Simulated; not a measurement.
**Sn2Pt: squeezing one contact**

Aim: change the length of one contact in Sn2Pt (Sn1–Pt3) by moving its two atoms, all else held, and follow energy and force. Methods of the runs shown: LAPW, crystal datasets and norm-conserving. Companion runs by PAW are cited. Its runs: the reference run (LAPW); shortest bond scaled by 1 (crystal datasets); shortest bond scaled by 0.94 (LAPW); shortest bond scaled by 0.88 (LAPW and crystal datasets); shortest bond scaled by 0.7 (LAPW and norm-conserving); shortest bond scaled by 0.64 (LAPW).

The COD entry's cell or inner coordinates are ideal or old and differ from later refinements, so a difference from it is no clean test against experiment.

Computed with an electronic-structure code (DFT PBE, with the methods named in each step, unless a step's input says otherwise).

2 further runs of the same task are left out: 2 that didn't finish.

## Step 1: The starting structure

The structure is cubic, space group Fm-3m (No. 225). Conventional cell: a = 6.425 Å, b = 6.425 Å, c = 6.425 Å, α = 90.00°, β = 90.00°, γ = 90.00°. Sn (site symmetry -43m) has 4 Pt at 2.78 Å as nearest neighbours. Pt (site symmetry m-3m) is surrounded by 8 Sn at 2.78 Å.

As a file:

```
CELL_PARAMETERS angstrom
0.00000 3.21250 3.21250
3.21250 0.00000 3.21250
3.21250 3.21250 0.00000
ATOMIC_POSITIONS crystal
Sn 0.25000 0.25000 0.25000
Sn 0.75000 0.75000 0.75000
Pt 0.00000 0.00000 0.00000
```

Atoms are numbered in the order of the input: Sn1, Sn2, Pt3.

## Step 2: The bond as given, LAPW

File input.yaml:

```yaml
crystal:
  lattice:
    - [0.0, 3.2125, 3.2125]
    - [3.2125, 0.0, 3.2125]
    - [3.2125, 3.2125, 0.0]
  atoms:
    - { symbol: Sn, position: [0.25, 0.25, 0.25] }
    - { symbol: Sn, position: [0.75, 0.75, 0.75] }
    - { symbol: Pt, position: [0.0, 0.0, 0.0] }
kpoints:
  mp_grid: { grid: [8, 8, 8] }
scf:
  occupations: { method: fermi_dirac, width: 0.05 }
hamiltonian:
  xc: pbe
  pseudopotentials: { kind: all_electron, lapw: { basis_error: 0.001 } }
output:
  forces: true
  stress: true
  eigenvalues: true
  populations: true
```

Started as:

```console
> dft run input.yaml --threads 1 --pin off --max-ram 3072MiB --backend cpu --events-out ev --progress --plain --runs-dir out
```

Output (excerpt; [...] marks lines left out):

```text
Sn: projections on atomic orbitals take those of the free atom 1s2 2s2 2p6 3s2 3p6 3d10 4s2 4p6 4d10 5s2 5p2, of charge +0.00 (hamiltonian.pseudopotentials.projection_atoms)
Pt: projections on atomic orbitals take those of the free atom 1s2 2s2 2p6 3s2 3p6 3d10 4s2 4p6 4d10 4f14 5s2 5p6 5d9 6s1, of charge +0.00 (hamiltonian.pseudopotentials.projection_atoms)
LAPW: plane waves up to 8.333 Å⁻¹, error target 1.0e-3 eV per atom; small_component_spin mean_spin; Sn in spheres of 1.383 Å, 22 of its electrons in bands, Dirac shells []; Pt in spheres of 1.399 Å, 42 of its electrons in bands, Dirac shells []
[...]
Pseudopotentials: kind: all_electron
Pseudopotential: Sn, LAPW, valence charge 22, Koelling and Harmon's equation, gaussian nucleus
Pseudopotential: Pt, LAPW, valence charge 42, Koelling and Harmon's equation, gaussian nucleus
Functional definition: PBE
[...]
Crystal: 3 atoms, lattice volume = 66.307 Å³
Basis set: ecut = 264.5853623265858 eV, 645 PW (Γ), exchange–correlation at level 2
Bands: 52, of which v1, the nominal top of the filled ones, is band 43 counted from 1 (42 counted from 0)
Symmetry: 48 space group operations
Space group: Fm-3m (ITA 225), of the structure as read, at distance tolerance 4.0e-5 Å
k-points: 29 of 512
[...]
SCF iter   1: F=—  HF=-837137.781990 eV  |F-HF|=—  |Δ(HF+E_count)|=         —  Δρ=2.21e-2  dr2=2.48e-1  ethr=2.87e-4  ⟨swp⟩=2.5  Hψ=9824  notcnv=0
[...]
the basis was enlarged: its passes take 292.4 KiB over the memory plan, 1 of 1 planned eigensolver slots
[...]
SCF iter  10: F=-837137.459349 eV  HF=-837137.459349 eV  |F-HF|=4.16e-8  |Δ(HF+E_count)|=   8.19e-7  Δρ=4.82e-6  dr2=1.64e-8  ethr=3.32e-10  ⟨swp⟩=3.0  Hψ=4533  notcnv=0
[...]
SCF converged after 10 iterations
Free energy (F): -837137.459349 eV
[...]
E sigma→0 (E₀):  -837137.455919 eV
Entropy (-TS):   -0.006861 eV (-2.287 meV/atom)
Fermi energy:    18.447355 eV
[...]
--- Forces (eV/Å), atoms counted from 1 ---
  atom   1  Sn     0.00000000    -0.00000000     0.00000000
  atom   2  Sn     0.00000000     0.00000000    -0.00000000
  atom   3  Pt    -0.00000000     0.00000000     0.00000000
[...]
--- Stress (GPa, compression-positive) ---
        6.271223      -0.000000      -0.000000
       -0.000000       6.271223       0.000000
       -0.000000       0.000000       6.271223
  P = ⅓ Tr σ = 6.2712 GPa (62.712 kbar)
--- Band table (eV; the first three rows and the last of 29) ---
[...]
--- Löwdin populations: 3 sites ---
  site symbol       q [e]
     0     Sn     50.0230
     1     Sn     50.0230
     2     Pt     77.7596
  spilling = 0.001092 (of n_electrons = 178.000000)
```

It took 15 s on 1 thread of Intel Xeon 6975P-C (Granite Rapids), shared host; peak memory 0.52 GiB.

In short: pressure 6.27 GPa; no gap.

## Step 3: Shortest bond scaled by 1, crystal datasets

Changes to input.yaml since step 2:

```diff
@@ -15,3 +15,3 @@
   xc: pbe
-  pseudopotentials: { kind: all_electron, lapw: { basis_error: 0.001 } }
+  pseudopotentials: { kind: all_electron, datasets: crystal }
 output:
@@ -20,2 +20,2 @@
   eigenvalues: true
-  populations: true
+  efg: { contact_densities: true }
```

Started as:

```console
> dft run input.yaml --threads 1 --pin off --max-ram 3072MiB --backend cpu --events-out ev --progress --plain --runs-dir out
```

Output (excerpt; [...] marks lines left out):

```text
[...]
band count auto-derived: 25 (N_el = 38.0; filled up to band 19; 23 by the electrons, moments and atoms)
Sn, Pt: output.efg is read without spin–orbit coupling, which moves field gradients at and beside such atoms by some per cent and up to a factor of two; PAW files take it under magnetization.noncollinear and magnetization.spin_orbit
[...]
Pseudopotentials: kind: all_electron
Pseudopotential: Sn, paw, valence charge 14, recommended cutoff 260 eV (normal), Koelling and Harmon's equation, gaussian nucleus
Pseudopotential: Pt, paw, valence charge 18, recommended cutoff 260 eV (normal), Koelling and Harmon's equation, gaussian nucleus
Functional definition: PBE
[...]
Crystal: 3 atoms, lattice volume = 66.307 Å³
Basis set: ecut = 260 eV, 609 PW (Γ), exchange–correlation on 48×48×48 points (8 copies of the dense FFT grid, shifted against one another)
[...]
  atom   3  Pt    -0.00000000     0.00000000     0.00000000
[...]
--- Stress (GPa, compression-positive) ---
        6.270730      -0.000000       0.000000
       -0.000000       6.270730       0.000000
        0.000000      -0.000000       6.270730
  P = ⅓ Tr σ = 6.2707 GPa (62.707 kbar)
  It holds what live shells' own plane waves past their cutoff add
--- PAW observables at the nuclei: V_zz in 10²¹ V/m², potentials from the cell's mean, atoms counted from 1 ---
  atom   1  Sn V_zz =    -0.000000   η = 0.0000   by run symmetry: forbidden
            electrostatic potential = -8178.785239 V   contact ρ = 1236288.425207 e/Å³
  atom   2  Sn V_zz =    -0.000000   η = 0.0000   by run symmetry: forbidden
            electrostatic potential = -8178.785239 V   contact ρ = 1236288.425207 e/Å³
  atom   3  Pt V_zz =    -0.000000   η = 0.0000   by run symmetry: forbidden
            electrostatic potential = -16118.221299 V   contact ρ = 12077636.294748 e/Å³
--- Band table (eV; the first three rows and the last of 29) ---
[... band rows left out ...]
[...]
```

Wall time 7.3 s (1 thread of Intel Xeon 6975P-C (Granite Rapids), shared host); peak memory 0.68 GiB.

In short: pressure 6.27 GPa; no gap.

## Step 4: Shortest bond scaled by 0.94, LAPW

File input.yaml:

```yaml
crystal:
  lattice:
    - [0.0, 3.2125, 3.2125]
    - [3.2125, 0.0, 3.2125]
    - [3.2125, 3.2125, 0.0]
  atoms:
    - { symbol: Sn, position: [0.2425, 0.2425, 0.2425] }
    - { symbol: Sn, position: [0.75, 0.75, 0.75] }
    - { symbol: Pt, position: [0.0075, 0.0075, 0.0075] }
kpoints:
  mp_grid: { grid: [8, 8, 8] }
scf:
  occupations: { method: fermi_dirac, width: 0.05 }
hamiltonian:
  xc: pbe
  pseudopotentials: { kind: all_electron, lapw: { basis_error: 0.001 } }
output:
  forces: true
  stress: true
  eigenvalues: true
  populations: true
```

Started as:

```console
> dft run input.yaml --threads 1 --pin off --max-ram 3072MiB --backend cpu --events-out ev --progress --plain --runs-dir out
```

Output (excerpt; [...] marks lines left out):

```text
Sn: projections on atomic orbitals take those of the free atom 1s2 2s2 2p6 3s2 3p6 3d10 4s2 4p6 4d10 5s2 5p2, of charge +0.00 (hamiltonian.pseudopotentials.projection_atoms)
Pt: projections on atomic orbitals take those of the free atom 1s2 2s2 2p6 3s2 3p6 3d10 4s2 4p6 4d10 4f14 5s2 5p6 5d9 6s1, of charge +0.00 (hamiltonian.pseudopotentials.projection_atoms)
LAPW: plane waves up to 8.974 Å⁻¹, error target 1.0e-3 eV per atom; small_component_spin mean_spin; Sn in spheres of 1.301 Å, 22 of its electrons in bands, Dirac shells []; Pt in spheres of 1.314 Å, 42 of its electrons in bands, Dirac shells []
[...]
Pseudopotentials: kind: all_electron
Pseudopotential: Sn, LAPW, valence charge 22, Koelling and Harmon's equation, gaussian nucleus
Pseudopotential: Pt, LAPW, valence charge 42, Koelling and Harmon's equation, gaussian nucleus
Functional definition: PBE
[...]
SCF iter  10: F=-837137.365514 eV  HF=-837137.365514 eV  |F-HF|=6.24e-8  |Δ(HF+E_count)|=   8.67e-7  Δρ=7.93e-6  dr2=5.13e-8  ethr=4.89e-10  ⟨swp⟩=3.0  Hψ=10096  notcnv=0
[...]
SCF converged after 10 iterations
Free energy (F): -837137.365514 eV
[...]
E sigma→0 (E₀):  -837137.361939 eV
Entropy (-TS):   -0.007150 eV (-2.383 meV/atom)
Fermi energy:    18.439175 eV
[...]
--- Forces (eV/Å), atoms counted from 1 ---
  atom   1  Sn     0.71026387     0.71026387     0.71026387
  atom   2  Sn    -0.01580943    -0.01580943    -0.01580943
  atom   3  Pt    -0.69440585    -0.69440585    -0.69440585
[...]
--- Stress (GPa, compression-positive) ---
        7.080023       1.282384       1.282384
        1.282384       7.080023       1.282384
        1.282384       1.282384       7.080023
  P = ⅓ Tr σ = 7.0800 GPa (70.800 kbar)
--- Band table (eV; the first three rows and the last of 65) ---
[...]
--- Löwdin populations: 3 sites ---
  site symbol       q [e]
     0     Sn     50.0203
     1     Sn     50.0248
     2     Pt     77.7602
  spilling = 0.001094 (of n_electrons = 178.000000)
```

It took 62 s on 1 thread of Intel Xeon 6975P-C (Granite Rapids), shared host; peak memory 0.67 GiB.

Read from it: pressure 7.08 GPa; no gap; largest force 1.230 eV/Å.

## Step 5: Shortest bond scaled by 0.88, LAPW

Changes to input.yaml since step 4:

```diff
@@ -6,5 +6,5 @@
   atoms:
-    - { symbol: Sn, position: [0.2425, 0.2425, 0.2425] }
+    - { symbol: Sn, position: [0.235, 0.235, 0.235] }
     - { symbol: Sn, position: [0.75, 0.75, 0.75] }
-    - { symbol: Pt, position: [0.0075, 0.0075, 0.0075] }
+    - { symbol: Pt, position: [0.015, 0.015, 0.015] }
 kpoints:
```

Started as:

```console
> dft run input.yaml --threads 1 --pin off --max-ram 3072MiB --backend cpu --events-out ev --progress --plain --runs-dir out
```

Output (excerpt; [...] marks lines left out):

```text
Sn: projections on atomic orbitals take those of the free atom 1s2 2s2 2p6 3s2 3p6 3d10 4s2 4p6 4d10 5s2 5p2, of charge +0.00 (hamiltonian.pseudopotentials.projection_atoms)
Pt: projections on atomic orbitals take those of the free atom 1s2 2s2 2p6 3s2 3p6 3d10 4s2 4p6 4d10 4f14 5s2 5p6 5d9 6s1, of charge +0.00 (hamiltonian.pseudopotentials.projection_atoms)
LAPW: plane waves up to 9.710 Å⁻¹, error target 1.0e-3 eV per atom; small_component_spin mean_spin; Sn in spheres of 1.217 Å, 32 of its electrons in bands, Dirac shells []; Pt in spheres of 1.231 Å, 48 of its electrons in bands, Dirac shells []
[...]
Pseudopotentials: kind: all_electron
Pseudopotential: Sn, LAPW, valence charge 32, Koelling and Harmon's equation, gaussian nucleus
Pseudopotential: Pt, LAPW, valence charge 48, Koelling and Harmon's equation, gaussian nucleus
Functional definition: PBE
[...]
SCF iter  12: F=-837137.008541 eV  HF=-837137.008541 eV  |F-HF|=5.53e-8  |Δ(HF+E_count)|=   3.88e-8  Δρ=4.52e-6  dr2=2.49e-8  ethr=1.04e-10  ⟨swp⟩=2.2  Hψ=12493  notcnv=0
[...]
SCF converged after 12 iterations
Free energy (F): -837137.008541 eV
[...]
E sigma→0 (E₀):  -837137.004165 eV
Entropy (-TS):   -0.008750 eV (-2.917 meV/atom)
Fermi energy:    18.416033 eV
[...]
--- Forces (eV/Å), atoms counted from 1 ---
  atom   1  Sn     1.89537599     1.89537599     1.89537599
  atom   2  Sn    -0.04710369    -0.04710369    -0.04710369
  atom   3  Pt    -1.84826713    -1.84826713    -1.84826713
[...]
--- Stress (GPa, compression-positive) ---
       10.138305       4.116687       4.116687
        4.116687      10.138305       4.116687
        4.116687       4.116687      10.138305
  P = ⅓ Tr σ = 10.1383 GPa (101.383 kbar)
--- Band table (eV; the first three rows and the last of 65) ---
[...]
--- Löwdin populations: 3 sites ---
  site symbol       q [e]
     0     Sn     50.0117
     1     Sn     50.0280
     2     Pt     77.7649
  spilling = 0.001098 (of n_electrons = 178.000000)
```

Run time: 99 s. Hardware: 1 thread of Intel Xeon 6975P-C (Granite Rapids), shared host; peak memory 0.78 GiB.

Result: pressure 10.14 GPa; no gap; largest force 3.283 eV/Å.

(Continued in part 2 of 2.)
